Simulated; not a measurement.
Molecular dynamics of NaNO$_{3}$

input.yaml

```yaml
accuracy: low
crystal:
  lattice:
    - [-2.61683, -1.510828, 11.575301]
    - [2.61683, -1.510828, 11.575301]
    - [0.0, 3.021655, 11.575301]
  atoms:
    - { symbol: Na, position: [-0.16274244, 0.04668898, 0.07596386] }
    - { symbol: Na, position: [0.12386568, 0.32099457, 0.30807746] }
    - { symbol: "N", position: [0.22236485, 0.07758055, 0.05889274] }
    - { symbol: "N", position: [0.38367316, 0.32059992, 0.39134822] }
    - { symbol: O, position: [1.0635663, 0.32321203, -0.04118847] }
    - { symbol: O, position: [0.0994199, 0.86698654, 0.34920955] }
    - { symbol: O, position: [0.46325207, 0.0152318, 0.93212077] }
    - { symbol: O, position: [0.62673663, 0.0668361, 0.40620185] }
    - { symbol: O, position: [0.43674888, 0.54776129, 0.11488292] }
    - { symbol: O, position: [0.12711656, 0.40437781, 0.56923127] }
    - { symbol: Na, position: [0.52046613, 0.3591193, 0.63807595] }
    - { symbol: Na, position: [0.82316165, 0.70559049, 0.7120278] }
    - { symbol: "N", position: [0.69347194, 0.61248287, 0.58683823] }
    - { symbol: "N", position: [0.86486347, 0.8158948, 0.93285205] }
    - { symbol: O, position: [0.4829953, 0.84347712, 0.52935669] }
    - { symbol: O, position: [0.6602587, 0.39238768, 0.80884047] }
    - { symbol: O, position: [0.91461459, 0.61665776, 0.42417077] }
    - { symbol: O, position: [-0.09139432, 0.60654536, 1.02870738] }
    - { symbol: O, position: [1.02186071, -0.05824683, 0.6759781] }
    - { symbol: O, position: [0.59597639, 0.94466643, 0.12168529] }
basis:
  ecutwfc: 420.0
kpoints:
  mp_grid: { grid: [2, 2, 2] }
hamiltonian:
  xc: pbe
scf:
  occupations: { method: fermi_dirac, width: 0.3 }
  lower_state_search: "off"
md:
  timestep: 1.12
  n_steps: 100
  ensemble: nvt_langevin
  temperature: 2800.0
  initial_velocities: maxwell_boltzmann
  seed: 529878
  friction: 0.02
  temperature_schedule:
    - { n_steps: 75, end_temperature: 300.0 }
    - { n_steps: 25, end_temperature: 300.0 }
```

Run as:

```bash
$ dft run input.yaml --threads 1 --pin off --max-ram 3072MiB --backend cpu --events-out ev --progress --plain --runs-dir out
```

It goes on from the last frame of an earlier run, with new velocities.

Output, in part (one step line in 2):

```
md step     0: t =     0.00 fs  T =  2660.0 K (target 2800.0 K)  F+E_penalty+E_count = -14273.68111480 eV  E_kin = 6.876632 eV  (10 SCF iters)
md step     2: t =     2.24 fs  T =  2936.7 K (target 2750.0 K)  F+E_penalty+E_count = -14273.64079533 eV  E_kin = 7.592050 eV  (9 SCF iters)
md step     4: t =     4.48 fs  T =  2823.6 K (target 2683.3 K)  F+E_penalty+E_count = -14273.85267114 eV  E_kin = 7.299657 eV  (10 SCF iters)
md step     6: t =     6.72 fs  T =  3122.4 K (target 2616.7 K)  F+E_penalty+E_count = -14274.17106051 eV  E_kin = 8.072061 eV  (8 SCF iters)
md step     8: t =     8.96 fs  T =  3282.8 K (target 2550.0 K)  F+E_penalty+E_count = -14274.54619321 eV  E_kin = 8.486649 eV  (7 SCF iters)
md step    10: t =    11.20 fs  T =  3226.8 K (target 2483.3 K)  F+E_penalty+E_count = -14274.55724399 eV  E_kin = 8.341802 eV  (9 SCF iters)
md step    12: t =    13.44 fs  T =  2907.1 K (target 2416.7 K)  F+E_penalty+E_count = -14273.94887501 eV  E_kin = 7.515369 eV  (8 SCF iters)
md step    14: t =    15.68 fs  T =  2599.7 K (target 2350.0 K)  F+E_penalty+E_count = -14273.60064092 eV  E_kin = 6.720619 eV  (7 SCF iters)
md step    16: t =    17.92 fs  T =  2377.2 K (target 2283.3 K)  F+E_penalty+E_count = -14273.90687405 eV  E_kin = 6.145567 eV  (7 SCF iters)
md step    18: t =    20.16 fs  T =  2661.9 K (target 2216.7 K)  F+E_penalty+E_count = -14274.14247215 eV  E_kin = 6.881525 eV  (7 SCF iters)
md step    20: t =    22.40 fs  T =  2726.7 K (target 2150.0 K)  F+E_penalty+E_count = -14273.90028901 eV  E_kin = 7.048955 eV  (9 SCF iters)
md step    22: t =    24.64 fs  T =  2145.1 K (target 2083.3 K)  F+E_penalty+E_count = -14273.33470601 eV  E_kin = 5.545550 eV  (7 SCF iters)
md step    24: t =    26.88 fs  T =  1895.1 K (target 2016.7 K)  F+E_penalty+E_count = -14272.87296999 eV  E_kin = 4.899305 eV  (8 SCF iters)
md step    26: t =    29.12 fs  T =  1734.2 K (target 1950.0 K)  F+E_penalty+E_count = -14272.83425194 eV  E_kin = 4.483218 eV  (7 SCF iters)
md step    28: t =    31.36 fs  T =  2115.3 K (target 1883.3 K)  F+E_penalty+E_count = -14273.42745720 eV  E_kin = 5.468439 eV  (7 SCF iters)
md step    30: t =    33.60 fs  T =  2365.1 K (target 1816.7 K)  F+E_penalty+E_count = -14274.20468844 eV  E_kin = 6.114217 eV  (11 SCF iters)
md step    32: t =    35.84 fs  T =  2573.6 K (target 1750.0 K)  F+E_penalty+E_count = -14274.45825007 eV  E_kin = 6.653337 eV  (8 SCF iters)
md step    34: t =    38.08 fs  T =  2533.6 K (target 1683.3 K)  F+E_penalty+E_count = -14274.20849654 eV  E_kin = 6.549759 eV  (7 SCF iters)
md step    36: t =    40.32 fs  T =  2404.9 K (target 1616.7 K)  F+E_penalty+E_count = -14273.83092601 eV  E_kin = 6.217053 eV  (8 SCF iters)
md step    38: t =    42.56 fs  T =  2052.4 K (target 1550.0 K)  F+E_penalty+E_count = -14273.78140259 eV  E_kin = 5.305739 eV  (7 SCF iters)
md step    40: t =    44.80 fs  T =  2086.8 K (target 1483.3 K)  F+E_penalty+E_count = -14274.15073821 eV  E_kin = 5.394708 eV  (9 SCF iters)
md step    42: t =    47.04 fs  T =  2182.8 K (target 1416.7 K)  F+E_penalty+E_count = -14274.50147220 eV  E_kin = 5.642966 eV  (7 SCF iters)
md step    44: t =    49.28 fs  T =  2136.7 K (target 1350.0 K)  F+E_penalty+E_count = -14274.58339798 eV  E_kin = 5.523895 eV  (7 SCF iters)
md step    46: t =    51.52 fs  T =  1904.2 K (target 1283.3 K)  F+E_penalty+E_count = -14274.35143238 eV  E_kin = 4.922801 eV  (7 SCF iters)
md step    48: t =    53.76 fs  T =  1766.2 K (target 1216.7 K)  F+E_penalty+E_count = -14274.01598853 eV  E_kin = 4.565947 eV  (7 SCF iters)
md step    50: t =    56.00 fs  T =  1686.0 K (target 1150.0 K)  F+E_penalty+E_count = -14274.02109713 eV  E_kin = 4.358599 eV  (9 SCF iters)
md step    52: t =    58.24 fs  T =  1850.8 K (target 1083.3 K)  F+E_penalty+E_count = -14274.71784922 eV  E_kin = 4.784698 eV  (8 SCF iters)
md step    54: t =    60.48 fs  T =  2201.0 K (target 1016.7 K)  F+E_penalty+E_count = -14275.69547754 eV  E_kin = 5.690058 eV  (8 SCF iters)
md step    56: t =    62.72 fs  T =  2296.1 K (target 950.0 K)  F+E_penalty+E_count = -14276.22767707 eV  E_kin = 5.935983 eV  (8 SCF iters)
md step    58: t =    64.96 fs  T =  2105.9 K (target 883.3 K)  F+E_penalty+E_count = -14275.93949603 eV  E_kin = 5.444074 eV  (8 SCF iters)
md step    60: t =    67.20 fs  T =  2080.6 K (target 816.7 K)  F+E_penalty+E_count = -14275.32808422 eV  E_kin = 5.378832 eV  (10 SCF iters)
md step    62: t =    69.44 fs  T =  1924.2 K (target 750.0 K)  F+E_penalty+E_count = -14275.23404621 eV  E_kin = 4.974515 eV  (8 SCF iters)
md step    64: t =    71.68 fs  T =  2045.2 K (target 683.3 K)  F+E_penalty+E_count = -14275.58969594 eV  E_kin = 5.287275 eV  (8 SCF iters)
md step    66: t =    73.92 fs  T =  2078.1 K (target 616.7 K)  F+E_penalty+E_count = -14275.81825068 eV  E_kin = 5.372250 eV  (8 SCF iters)
md step    68: t =    76.16 fs  T =  1966.7 K (target 550.0 K)  F+E_penalty+E_count = -14275.88717404 eV  E_kin = 5.084434 eV  (8 SCF iters)
md step    70: t =    78.40 fs  T =  2032.6 K (target 483.3 K)  F+E_penalty+E_count = -14276.07154493 eV  E_kin = 5.254629 eV  (9 SCF iters)
md step    72: t =    80.64 fs  T =  1915.3 K (target 416.7 K)  F+E_penalty+E_count = -14276.32093036 eV  E_kin = 4.951516 eV  (7 SCF iters)
md step    74: t =    82.88 fs  T =  1931.1 K (target 350.0 K)  F+E_penalty+E_count = -14276.64359698 eV  E_kin = 4.992389 eV  (7 SCF iters)
md step    76: t =    85.12 fs  T =  1853.9 K (target 300.0 K)  F+E_penalty+E_count = -14276.85256963 eV  E_kin = 4.792634 eV  (7 SCF iters)
md step    78: t =    87.36 fs  T =  1667.8 K (target 300.0 K)  F+E_penalty+E_count = -14276.90476964 eV  E_kin = 4.311655 eV  (7 SCF iters)
md step    80: t =    89.60 fs  T =  1497.1 K (target 300.0 K)  F+E_penalty+E_count = -14276.84278644 eV  E_kin = 3.870265 eV  (10 SCF iters)
md step    82: t =    91.84 fs  T =  1354.9 K (target 300.0 K)  F+E_penalty+E_count = -14276.80142040 eV  E_kin = 3.502624 eV  (7 SCF iters)
md step    84: t =    94.08 fs  T =  1339.8 K (target 300.0 K)  F+E_penalty+E_count = -14276.88623359 eV  E_kin = 3.463715 eV  (7 SCF iters)
md step    86: t =    96.32 fs  T =  1360.8 K (target 300.0 K)  F+E_penalty+E_count = -14277.07325637 eV  E_kin = 3.517972 eV  (7 SCF iters)
md step    88: t =    98.56 fs  T =  1350.8 K (target 300.0 K)  F+E_penalty+E_count = -14277.20547266 eV  E_kin = 3.491969 eV  (7 SCF iters)
md step    90: t =   100.80 fs  T =  1290.9 K (target 300.0 K)  F+E_penalty+E_count = -14277.32783383 eV  E_kin = 3.337186 eV  (10 SCF iters)
md step    92: t =   103.04 fs  T =  1251.3 K (target 300.0 K)  F+E_penalty+E_count = -14277.52315532 eV  E_kin = 3.234859 eV  (7 SCF iters)
md step    94: t =   105.28 fs  T =  1224.8 K (target 300.0 K)  F+E_penalty+E_count = -14277.61686553 eV  E_kin = 3.166242 eV  (7 SCF iters)
md step    96: t =   107.52 fs  T =  1175.6 K (target 300.0 K)  F+E_penalty+E_count = -14277.71327836 eV  E_kin = 3.039231 eV  (8 SCF iters)
md step    98: t =   109.76 fs  T =  1094.6 K (target 300.0 K)  F+E_penalty+E_count = -14277.88079352 eV  E_kin = 2.829756 eV  (7 SCF iters)
md step   100: t =   112.00 fs  T =  1085.2 K (target 300.0 K)  F+E_penalty+E_count = -14278.05965151 eV  E_kin = 2.805376 eV  (10 SCF iters)
```

The run went to its last step. The schedule's set-point averaged 512 K over the second half and the system 1681 K, so it lags behind the ramp. A run of 0.11 ps of so small a system gives no equilibrium averages. Limits of this set-up: coarse k mesh, low accuracy level.

Mean squared displacements from the first frame to the last, about the centre of mass: Na 1.20 Å², N 0.32 Å², O 0.92 Å².

Last frame:

```xyz
20
Lattice="-2.6168 -1.5108 11.5753 2.6168 -1.5108 11.5753 0.0000 3.0217 11.5753" Properties=species:S:1:pos:R:3
Na 0.656 0.346 -0.061
Na -0.648 -0.065 8.332
N -0.284 0.193 4.062
N 0.279 0.608 13.079
O -1.544 -1.454 15.700
O 1.835 -0.204 15.160
O -1.002 2.256 15.958
O -0.931 0.283 13.331
O 1.143 -0.249 12.678
O 0.643 1.783 13.339
Na 0.042 -0.258 17.137
Na 0.332 1.010 25.793
N 0.010 -0.011 21.451
N -0.140 -0.306 30.341
O 1.133 -0.567 21.765
O -0.003 1.300 21.574
O -1.032 -0.596 21.257
O 2.246 2.372 18.471
O -3.611 0.307 18.763
O 1.070 -3.679 19.022
```

The run took 12 min on 1 CPU thread of a shared host.
